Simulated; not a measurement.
# CaZrN: a trial structure relaxed, part 2 of 2

Aim: relax a trial structure of CaZrN and see where it ends.

DFT PBE, scalar-relativistic, plane waves, PAW. The steps go on from the part before.

### Step 5. Final relaxation

The end of the coarse run is made exact in the group found at a tolerance of 0.06 Å and reduced to its primitive cell.

input.yaml reads:

```yaml
crystal:
  lattice:
    - [3.60477941, 0.0, 0.0]
    - [0.0, 3.60477941, 0.0]
    - [0.0, 0.0, 4.342691696]
  atoms:
    - { symbol: Ca, position: [0.0, 0.0, 0.0] }
    - { symbol: Zr, position: [0.5, 0.5, 0.5] }
    - { symbol: "N", position: [0.5, 0.5, 0.0] }
basis:
  ecutwfc: 420
kpoints:
  mp_grid: { grid: [14, 14, 10] }
hamiltonian:
  xc: pbe
scf:
  occupations: { method: gaussian, width: 0.1 }
output:
  forces: true
  stress: true
  eigenvalues: true
  write_density: true
  write_potential: true
  elf: true
  volumetric_format: npy
relax:
  adjacent_minimum: "off"
  f_tol: 0.01
  max_steps: 80
  cell: { stress_tol: 0.05 }
```

On the command line:

```sh
> dft run input.yaml --threads 1 --pin off --max-ram 2560MiB --backend cpu --events-out ev --progress --plain --runs-dir out
```

The program printed:

```text
Warning: RAYON_NUM_THREADS=1 ignored (pool sized by the plan → 1); use --threads N
Engine: dft, x86_64-unknown-linux-gnu
Pseudopotentials: kind: paw
Pseudopotential: Ca, paw, valence charge 10, recommended cutoff 420 eV (normal), Ca.paw
Pseudopotential: Zr, paw, valence charge 12, recommended cutoff 420 eV (normal), Zr.paw
Pseudopotential: N, paw, valence charge 5, recommended cutoff 420 eV (normal), N.paw
Functional definition: PBE
  parameter kappa = 0.804
  parameter beta = 0.06672455060314922
  exchange = pbe_x(kappa = kappa, mu = beta*pi^2/3)
  correlation = pbe_c(beta = beta)
Crystal: 3 atoms, lattice volume = 56.431 Å³
Basis set: ecut = 420 eV, 1103 PW (Γ), exchange–correlation on 50×50×60 points (8 copies of the dense FFT grid, shifted against one another)
Bands: 18, of which v1, the nominal top of the filled ones, is band 14 counted from 1 (13 counted from 0)
Symmetry: 16 space group operations
Space group: P4/mmm (ITA 123), of the structure as read, at distance tolerance 3.8e-5 Å
k-points: 216 of 1960
Non-local potential: Ca, projectors of the file, l = 0: 3, l = 1: 2, l = 2: 2
Non-local potential: Zr, projectors of the file, l = 0: 3, l = 1: 2, l = 2: 2, l = 3: 2
Non-local potential: N, projectors of the file, l = 0: 2, l = 1: 2, l = 2: 1
PAW form: soft (Blöchl's): semilocal exchange-correlation on the pseudo side does not see the compensation charge
PAW one-centre angular grid: Ca, 110 points (default); XC on 64 Gauss nodes
PAW one-centre angular grid: Zr, 590 points (default); XC on 64 Gauss nodes
PAW one-centre angular grid: N, 110 points (default); XC on 64 Gauss nodes
Initial density: superposition of atomic densities (neutral atoms: chi_scale 0, normalization atom), corrected by the library's trained network
Initial wavefunctions: pseudopotential atomic-orbital guess
Functional: x = pbe(κ = 0.804, μ = 0.2195149727645171), c = pbe(β = 0.06672455060314922)
SCF iter   1: F=—  HF=-6386.865757 eV  |F-HF|=—  |Δ(HF+E_count)|=         —  Δρ=5.73e-3  dr2=2.59e-2  ethr=1.77e-3  ⟨swp⟩=6.0  Hψ=21630  notcnv=0
preconditioner: auto → Kerker (q_TF=auto, 2.413 Å⁻¹)  [metal: Δε(μ)=0.001 eV  Ē_g=6.561 eV  σ=0.100 eV  W_gap=0.01  n_scr=14 (ndim 8)  ℏωp=16.4 eV  f_vac=0.000  D(μ)=3.30/eV (n_scr^D=28)]
SCF iter   2: F=—  HF=-6386.862535 eV  |F-HF|=—  |Δ(HF+E_count)|=   3.22e-3  Δρ=3.03e-3  dr2=6.68e-3  ethr=9.61e-5  ⟨swp⟩=1.0  Hψ=5618  notcnv=0
SCF iter   3: F=—  HF=-6386.861750 eV  |F-HF|=—  |Δ(HF+E_count)|=   7.85e-4  Δρ=1.51e-3  dr2=1.71e-3  ethr=2.48e-5  ⟨swp⟩=2.0  Hψ=4777  notcnv=0
SCF iter   4: F=—  HF=-6386.861443 eV  |F-HF|=—  |Δ(HF+E_count)|=   3.07e-4  Δρ=3.98e-4  dr2=1.63e-4  ethr=6.33e-6  ⟨swp⟩=2.0  Hψ=5010  notcnv=0
SCF iter   5: F=—  HF=-6386.861409 eV  |F-HF|=—  |Δ(HF+E_count)|=   3.41e-5  Δρ=1.63e-4  dr2=8.76e-6  ethr=6.04e-7  ⟨swp⟩=2.0  Hψ=4633  notcnv=0
SCF iter   6: F=—  HF=-6386.861454 eV  |F-HF|=—  |Δ(HF+E_count)|=   4.47e-5  Δρ=2.38e-5  dr2=4.21e-7  ethr=3.24e-8  ⟨swp⟩=2.6  Hψ=6029  notcnv=0
SCF iter   7: F=-6386.861454 eV  HF=-6386.861454 eV  |F-HF|=2.11e-8  |Δ(HF+E_count)|=   4.89e-8  Δρ=6.18e-6  dr2=4.69e-8  ethr=3.70e-10  ⟨swp⟩=8.0  Hψ=23233  notcnv=0
the search or the solves at the SCF's close seem to have found levels that the self-consistency loop had missed (the run counts 3). By its estimate they hold under 1e-12 electrons; where the run keeps them, the occupations were computed again with them
SCF 1 converged in 7 iterations: F = -6386.861454 eV  dr2 = 4.69e-8
relax step   1: F+E_penalty+E_count = -6386.86145393 eV  Δ(F+E_penalty+E_count) = +0.000e0 eV  max|allowed force component| = 2.147e-28 eV/Å  Δτ_max = 0.0000 Å  P = +0.080 GPa  Ω = 56.431 Å³  (7 SCF iters, dr2 threshold 1.00e-7 eV, accepted)
Crystal: 3 atoms, lattice volume = 56.586 Å³
Initial density: handed on by an earlier stage of this run
Initial wavefunctions: those handed on with the density
iter 1 solved again at ethr=8.59e-8 eV; its pass at ethr=3.10e-3 eV (dr2=2.32e-5 eV) is discarded
SCF iter   1: F=—  HF=-6386.861314 eV  |F-HF|=—  |Δ(HF+E_count)|=         —  Δρ=1.82e-4  dr2=2.41e-5  ethr=8.59e-8  ⟨swp⟩=2.0  Hψ=23444  notcnv=0
preconditioner: auto → Kerker (q_TF=auto, 2.412 Å⁻¹)  [metal: Δε(μ)=0.005 eV  Ē_g=6.569 eV  σ=0.100 eV  W_gap=0.03  n_scr=14 (ndim 8)  ℏωp=16.4 eV  f_vac=0.000  D(μ)=3.40/eV (n_scr^D=28)]
SCF iter   2: F=—  HF=-6386.861352 eV  |F-HF|=—  |Δ(HF+E_count)|=   3.82e-5  Δρ=9.02e-5  dr2=4.75e-6  ethr=8.59e-8  ⟨swp⟩=2.0  Hψ=4889  notcnv=0
SCF iter   3: F=—  HF=-6386.861352 eV  |F-HF|=—  |Δ(HF+E_count)|=   5.76e-7  Δρ=4.43e-5  dr2=1.77e-6  ethr=1.76e-8  ⟨swp⟩=2.0  Hψ=4810  notcnv=0
SCF iter   4: F=—  HF=-6386.861352 eV  |F-HF|=—  |Δ(HF+E_count)|=   2.35e-7  Δρ=1.25e-5  dr2=1.18e-7  ethr=6.55e-9  ⟨swp⟩=2.0  Hψ=5046  notcnv=0
SCF iter   5: F=-6386.861352 eV  HF=-6386.861352 eV  |F-HF|=1.50e-9  |Δ(HF+E_count)|=   2.13e-8  Δρ=2.63e-6  dr2=5.12e-9  ethr=2.22e-10  ⟨swp⟩=7.0  Hψ=21692  notcnv=0
SCF 2 converged in 5 iterations: F = -6386.861352 eV  dr2 = 5.12e-9
relax step   2: F+E_penalty+E_count = -6386.86135166 eV  Δ(F+E_penalty+E_count) = +1.023e-4 eV  max|allowed force component| = 5.285e-29 eV/Å  Δτ_max = 0.0000 Å  P = -0.089 GPa  Ω = 56.586 Å³  energy of the carried Pulay correction = -1.582e-4 eV  (5 SCF iters, dr2 threshold 5.99e-8 eV, accepted)
Crystal: 3 atoms, lattice volume = 56.506 Å³
iter 1 solved again at ethr=1.42e-7 eV; its pass at ethr=3.10e-3 eV (dr2=3.83e-5 eV) is discarded
SCF iter   1: F=—  HF=-6386.861376 eV  |F-HF|=—  |Δ(HF+E_count)|=         —  Δρ=2.44e-4  dr2=3.76e-5  ethr=1.42e-7  ⟨swp⟩=2.4  Hψ=23195  notcnv=0
preconditioner: auto → Kerker (q_TF=auto, 2.412 Å⁻¹)  [metal: Δε(μ)=0.005 eV  Ē_g=6.580 eV  σ=0.100 eV  W_gap=0.03  n_scr=14 (ndim 8)  ℏωp=16.4 eV  f_vac=0.000  D(μ)=3.40/eV (n_scr^D=28)]
SCF iter   2: F=—  HF=-6386.861411 eV  |F-HF|=—  |Δ(HF+E_count)|=   3.46e-5  Δρ=8.24e-5  dr2=2.55e-6  ethr=1.39e-7  ⟨swp⟩=2.0  Hψ=4856  notcnv=0
SCF iter   3: F=—  HF=-6386.861410 eV  |F-HF|=—  |Δ(HF+E_count)|=   5.93e-7  Δρ=4.21e-5  dr2=8.12e-7  ethr=9.44e-9  ⟨swp⟩=2.3  Hψ=5567  notcnv=0
SCF iter   4: F=-6386.861410 eV  HF=-6386.861410 eV  |F-HF|=5.49e-9  |Δ(HF+E_count)|=   2.45e-7  Δρ=7.20e-6  dr2=2.99e-8  ethr=1.81e-10  ⟨swp⟩=5.9  Hψ=22756  notcnv=0
SCF 3 converged in 4 iterations: F = -6386.861410 eV  dr2 = 2.99e-8
relax step   3: F+E_penalty+E_count = -6386.86141018 eV  Δ(F+E_penalty+E_count) = -5.852e-5 eV  max|allowed force component| = 3.418e-30 eV/Å  Δτ_max = 0.0000 Å  P = +0.108 GPa  Ω = 56.506 Å³  energy of the carried Pulay correction = -7.704e-5 eV  (4 SCF iters, dr2 threshold 4.88e-8 eV, rejected (line search))
Crystal: 3 atoms, lattice volume = 56.535 Å³
iter 1 solved again at ethr=5.66e-8 eV; its pass at ethr=3.10e-3 eV (dr2=1.53e-5 eV) is discarded
SCF iter   1: F=—  HF=-6386.861379 eV  |F-HF|=—  |Δ(HF+E_count)|=         —  Δρ=1.72e-4  dr2=1.58e-5  ethr=5.66e-8  ⟨swp⟩=2.0  Hψ=23196  notcnv=0
preconditioner: auto → Kerker (q_TF=auto, 2.412 Å⁻¹)  [metal: Δε(μ)=0.005 eV  Ē_g=6.572 eV  σ=0.100 eV  W_gap=0.03  n_scr=14 (ndim 8)  ℏωp=16.4 eV  f_vac=0.000  D(μ)=3.40/eV (n_scr^D=28)]
SCF iter   2: F=—  HF=-6386.861418 eV  |F-HF|=—  |Δ(HF+E_count)|=   3.89e-5  Δρ=6.29e-5  dr2=1.53e-6  ethr=5.66e-8  ⟨swp⟩=2.0  Hψ=4865  notcnv=0
SCF iter   3: F=—  HF=-6386.861418 eV  |F-HF|=—  |Δ(HF+E_count)|=   6.75e-7  Δρ=3.14e-5  dr2=4.13e-7  ethr=5.65e-9  ⟨swp⟩=2.1  Hψ=4673  notcnv=0
SCF iter   4: F=—  HF=-6386.861417 eV  |F-HF|=—  |Δ(HF+E_count)|=   1.40e-7  Δρ=4.42e-6  dr2=9.08e-9  ethr=1.53e-9  ⟨swp⟩=2.0  Hψ=4984  notcnv=0
SCF iter   5: F=—  HF=-6386.861417 eV  |F-HF|=—  |Δ(HF+E_count)|=  9.80e-10  Δρ=1.18e-6  dr2=7.69e-10  ethr=3.36e-11  ⟨swp⟩=2.2  Hψ=6712  notcnv=0
SCF iter   6: F=—  HF=-6386.861417 eV  |F-HF|=—  |Δ(HF+E_count)|=  4.37e-11  Δρ=2.99e-7  dr2=1.09e-10  ethr=2.85e-12  ⟨swp⟩=2.6  Hψ=6200  notcnv=0
SCF iter   7: F=-6386.861417 eV  HF=-6386.861417 eV  |F-HF|=8.19e-12  |Δ(HF+E_count)|=  8.19e-12  Δρ=1.13e-7  dr2=1.35e-11  ethr=1.00e-12  ⟨swp⟩=5.0  Hψ=15433  notcnv=0
SCF 4 converged in 7 iterations: F = -6386.861417 eV  dr2 = 1.35e-11
relax step   4: F+E_penalty+E_count = -6386.86141745 eV  Δ(F+E_penalty+E_count) = -6.579e-5 eV  max|allowed force component| = 2.524e-29 eV/Å  Δτ_max = 0.0000 Å  P = -0.000 GPa  Ω = 56.535 Å³  energy of the carried Pulay correction = -1.063e-4 eV  (7 SCF iters, accepted)
Initial wavefunctions: pseudopotential atomic-orbital guess (no wavefunctions were taken with the density)
iter 1 solved again at ethr=1.19e-6 eV; its pass at ethr=3.10e-3 eV (dr2=3.22e-4 eV) is discarded
SCF iter   1: F=—  HF=-6386.861501 eV  |F-HF|=—  |Δ(HF+E_count)|=         —  Δρ=9.79e-6  dr2=7.77e-9  ethr=1.19e-6  ⟨swp⟩=2.1  Hψ=30425  notcnv=0
eigensolver tolerance schedule: the retry pair's looser diagonalisation over-reported the residual by 41405.19 of it (diagonalisation noise at an unbounded share of the residual, at the tolerance the schedule requests for it); recorded, not acted on — ethr = c·dr2/N_el stays at c = 1.0e-1
preconditioner: auto → Kerker (q_TF=auto, 2.412 Å⁻¹)  [metal: Δε(μ)=0.005 eV  Ē_g=6.574 eV  σ=0.100 eV  W_gap=0.03  n_scr=14 (ndim 8)  ℏωp=16.4 eV  f_vac=0.000  D(μ)=3.40/eV (n_scr^D=28)]
SCF iter   2: F=—  HF=-6386.861542 eV  |F-HF|=—  |Δ(HF+E_count)|=   4.15e-5  Δρ=4.71e-6  dr2=1.68e-9  ethr=2.88e-11  ⟨swp⟩=3.1  Hψ=9427  notcnv=0
SCF iter   3: F=—  HF=-6386.861542 eV  |F-HF|=—  |Δ(HF+E_count)|=   9.47e-9  Δρ=2.31e-6  dr2=5.24e-10  ethr=6.22e-12  ⟨swp⟩=2.0  Hψ=4817  notcnv=0
SCF iter   4: F=—  HF=-6386.861542 eV  |F-HF|=—  |Δ(HF+E_count)|=   2.64e-9  Δρ=7.11e-7  dr2=2.12e-10  ethr=1.94e-12  ⟨swp⟩=2.0  Hψ=4892  notcnv=0
SCF iter   5: F=-6386.861542 eV  HF=-6386.861542 eV  |F-HF|=1.82e-12  |Δ(HF+E_count)|=  3.46e-11  Δρ=1.32e-7  dr2=5.12e-12  ethr=1.00e-12  ⟨swp⟩=3.9  Hψ=16488  notcnv=0
SCF 5 converged in 5 iterations: F = -6386.861542 eV  dr2 = 5.12e-12
relax step   5: F+E_penalty+E_count = -6386.86154237 eV  Δ(F+E_penalty+E_count) = -1.249e-4 eV  max|allowed force component| = 2.472e-29 eV/Å  Δτ_max = 0.0000 Å  P = +0.003 GPa  Ω = 56.535 Å³  stress off target by 3.76e-3 GPa  SCF on the basis re-selected at this cell (its energy is not comparable with the rows above)  (5 SCF iters)
basis re-selected at this cell: Δ(F+E_penalty+E_count) = -1.249e-4 eV, ΔP = +0.003 GPa vs the last step (what re-selecting the basis moved, of the pressure what is left beyond the Pulay correction that the steps carried, after the strain that the cell walked since its last selection, with what the two solves' SCF thresholds leave and, on support functions, any second-order correction that the steps lacked; it is no measure of the basis error at this ecutwfc). This SCF's stress stands 3.76e-3 GPa from its target on what of the cell is left free (relax.cell.stress_tol is 5.00e-2 GPa) and its largest allowed force component is 2.47e-29 eV/Å (relax.f_tol is 1.00e-2 eV/Å): within both
SCF converged after 5 iterations
Free energy (F): -6386.861542 eV
Harris-Foulkes:  -6386.861542 eV  (|F-HF|=1.82e-12)
Internal energy: -6386.844552 eV  (E = F + TS)
E sigma→0 (E₀):  -6386.853047 eV
Entropy (-TS):   -0.016991 eV (-5.664 meV/atom)
Fermi energy:    10.633070 eV
--- Per-component energies (eV) ---
  E_band       = -227.270039
  E_kinetic    = 741.232148
  E_local      = -1557.633459  (includes V_loc(G=0)·N_el)
  E_nonlocal   = 188.891575
  E_hartree    = 501.262208
  E_xc         = -359.424589
  E_vxc        = -439.046833  (∫ρ·V_xc dr)
  E_paw        = -3939.012053  (= ΣΔE_a)
  E_vpaw       = -163.238011  (= ΣTr[D̂ρ^β])
  E_aug_tail   = 0.000112  (compensation charges beyond the density's cutoff)
  E_ewald      = -1962.160494
  E_smearing   = -0.016991  (= −TS)
  E_closure    = 0.000000  (closes the sum)
  Σ components = -6386.861542   (vs F -6386.861542, Δ=0.00e0)
--- Forces (eV/Å), atoms counted from 1 ---
  atom   1  Ca    -0.00000000     0.00000000     0.00000000
  atom   2  Zr    -0.00000000    -0.00000000     0.00000000
  atom   3  N      0.00000000     0.00000000     0.00000000
  max |Σ_I F_I| component: 3.94e-29 eV/Å
--- Stress (GPa, compression-positive) ---
        0.003764      -0.000000      -0.000000
       -0.000000       0.003764      -0.000000
       -0.000000      -0.000000       0.000911
  P = ⅓ Tr σ = 0.0028 GPa (0.028 kbar)
--- Band table (eV; the first three rows and the last of 216) ---
  k-point 0: bands = ["-38.2961", "-29.4192", "-16.3745", "-16.2918", "-16.2918", "-10.5636", "-10.3764", "-10.3764", "-3.1765", "7.0940", "9.1292", "9.2359", "9.2359", "9.5161", "12.1134", "12.1134", "13.1171", "14.1920"]
  k-point 1: bands = ["-38.2960", "-29.4192", "-16.3822", "-16.2912", "-16.2912", "-10.5689", "-10.3769", "-10.3769", "-3.0926", "7.1485", "8.7959", "9.1106", "9.1106", "9.5606", "12.3303", "12.3303", "13.1417", "14.0489"]
  k-point 2: bands = ["-38.2956", "-29.4192", "-16.4025", "-16.2898", "-16.2898", "-10.5825", "-10.3782", "-10.3782", "-2.8627", "7.2479", "8.0696", "8.8379", "8.8379", "9.6862", "12.8644", "12.8644", "13.2091", "13.6846"]
  k-point 215: bands = ["-38.2739", "-29.3869", "-16.4315", "-16.4315", "-16.4218", "-10.5704", "-10.5630", "-10.5630", "-1.9207", "6.4381", "7.1689", "7.1689", "9.6437", "11.7530", "11.7530", "14.2305", "14.2305", "14.3958"]
--- Relaxed structure (4 steps of the walk, 3 accepted, 1 SCFs on fresh bases) ---
  F+E_penalty+E_count = -6386.86154237 eV   max|allowed force component| = 2.472e-29 eV/Å   (the final SCF, on the basis selected at the relaxed cell)
  cell:  # Å, volume = 56.5347 Å³
    - [3.6089994580724802, -1.6968820691695603e-34, -1.2217550898020834e-33]
    - [-1.6968820691695603e-34, 3.6089994580724802, 2.7150113106712965e-34]
    - [-1.3083138502944695e-33, 3.270784625736174e-34, 4.34052071660841]
  atoms:
    - { symbol: Ca, position: [-2.7217919320237575e-36, 1.339156413839165e-36, 2.3098312818881843e-37] }
    - { symbol: Zr, position: [0.49999999999999994, 0.49999999999999994, 0.5] }
    - { symbol: N, position: [0.49999999999999994, 0.49999999999999994, -1.1549156409442308e-37] }
```

Run time: 33 s. Hardware: 1 thread of Intel Xeon 6975P-C (Granite Rapids), shared host; peak memory 0.55 GiB.

Relaxation path:

```
step  energy from step 1 (eV/cell)  largest force component (eV/Å)  pressure (GPa)  volume (Å³)
   1                        0.0000                          0.0000            0.08        56.43
   2                        0.0001                          0.0000           -0.09        56.59
   3                        0.0000                          0.0000            0.11        56.51
   4                        0.0000                          0.0000            0.00        56.53
   5                       -0.0001                          0.0000            0.00        56.53
```

Step 1 is the start. Step 5 repeats the geometry before it on a plane-wave basis chosen anew for that cell, so its energy need not be comparable with the rows above. Step 3 was tried and not accepted.

|  | before | after | change |
| --- | --- | --- | --- |
| a (Å) | 3.605 | 3.609 | +0.1 % |
| b (Å) | 3.605 | 3.609 | +0.1 % |
| c (Å) | 4.343 | 4.341 | 0.0 % |
| volume (Å³/atom) | 18.81 | 18.84 | +0.2 % |
| shortest distance (Å) | 2.171 | 2.170 | 0.0 % |
| space group (0.01 Å) | P4/mmm | P4/mmm | same |

The run keeps the 16 symmetry operations of the start, so it could not have lowered the symmetry.

Density in a lattice plane of the grid's cell (edges 3.61 and 4.34 Å, at 0.500 of the third edge), which holds Zr and N.

Values in e/Å³, 12 rows by 10 columns:
```
0.07 0.10 0.23 0.74 2.11 3.11 2.11 0.74 0.23 0.10
0.07 0.09 0.17 0.40 0.87 1.19 0.87 0.40 0.17 0.09
0.08 0.09 0.14 0.26 0.51 0.68 0.51 0.26 0.14 0.09
0.10 0.11 0.18 0.52 1.46 2.07 1.46 0.52 0.18 0.11
0.13 0.15 0.32 1.46 3.53 4.10 3.53 1.46 0.32 0.15
0.14 0.17 0.45 2.15 3.93 3.09 3.93 2.15 0.45 0.17
0.13 0.15 0.32 1.46 3.53 4.10 3.53 1.46 0.32 0.15
0.10 0.11 0.18 0.52 1.46 2.07 1.46 0.52 0.18 0.11
0.08 0.09 0.14 0.26 0.51 0.68 0.51 0.26 0.14 0.09
0.07 0.09 0.17 0.40 0.87 1.19 0.87 0.40 0.17 0.09
0.07 0.10 0.23 0.74 2.11 3.11 2.11 0.74 0.23 0.10
0.06 0.10 0.27 0.98 2.83 3.50 2.83 0.98 0.27 0.10
```
Columns run along the first of these edges and rows up along the second, over one cell in 10 and 12 even steps from the bottom left corner. Atoms in the plane (fractional): Zr at (0.50, 0.50), N at (0.50, 1.00).

ELF in the same plane.

Ten even steps from '0' (0.05) to '9' (0.82):
```
00147899753579987410
00146899999999986410
01135789999999875311
11223456666666543221
22211112233322111122
43210012455542100123
54211146899986411124
65322479998999742235
65323699853589963235
76324799620269974236
65323699853589963235
65322479998999742235
54211146899986411124
43210012455542100123
22211112233322111122
11223456666666543221
01135789999999875311
00146899999999986410
00147899753579987410
00147899620269987410
```
Columns run along the first of these edges and rows up along the second, over one cell in 20 and 20 even steps from the bottom left corner. Atoms in the plane (fractional): Zr at (0.50, 0.50), N at (0.50, 1.00).

Both are smooth fields of the valence electrons: close to the nuclei they are not physical.

The highest ELF values outside the cores: 0.85 in the shell around N, 0.6 Å from N; 0.73 between the atoms, 2.2 Å from Ca.

### Step 6. Summary of results

The summary covers parts 1 to 2. Changes of volume or cell count from the first structure of part 1.

```
                                                              quantity                                                                      value
                                symmetry at the end (tolerance 0.05 Å)                                               space group P4/mmm (No. 123)
                                                     conventional cell  a = 3.609 Å, b = 3.609 Å, c = 4.341 Å, α = 90.00°, β = 90.00°, γ = 90.00°
                                                                volume                                                              18.84 Å³/atom
energy over the elements (uncorrected; H, N, O, F and Cl as molecules)                                                              -0.71 eV/atom
                                                       gap on the mesh                                                               none (metal)
```

The symmetry goes from space group Pmmm (No. 47) to space group P4/mmm (No. 123), and the volume per atom grows by 18.1 % from the first guess. It lies below the elements, which doesn't yet make it stable: competing phases were not computed in this session. No finished test with a distortion of lower symmetry is shown, so the end may be a saddle point. A spin-polarised run here lost its starting moments, which speaks against magnetism, though one start doesn't rule it out. Other magnetic orders were not searched.
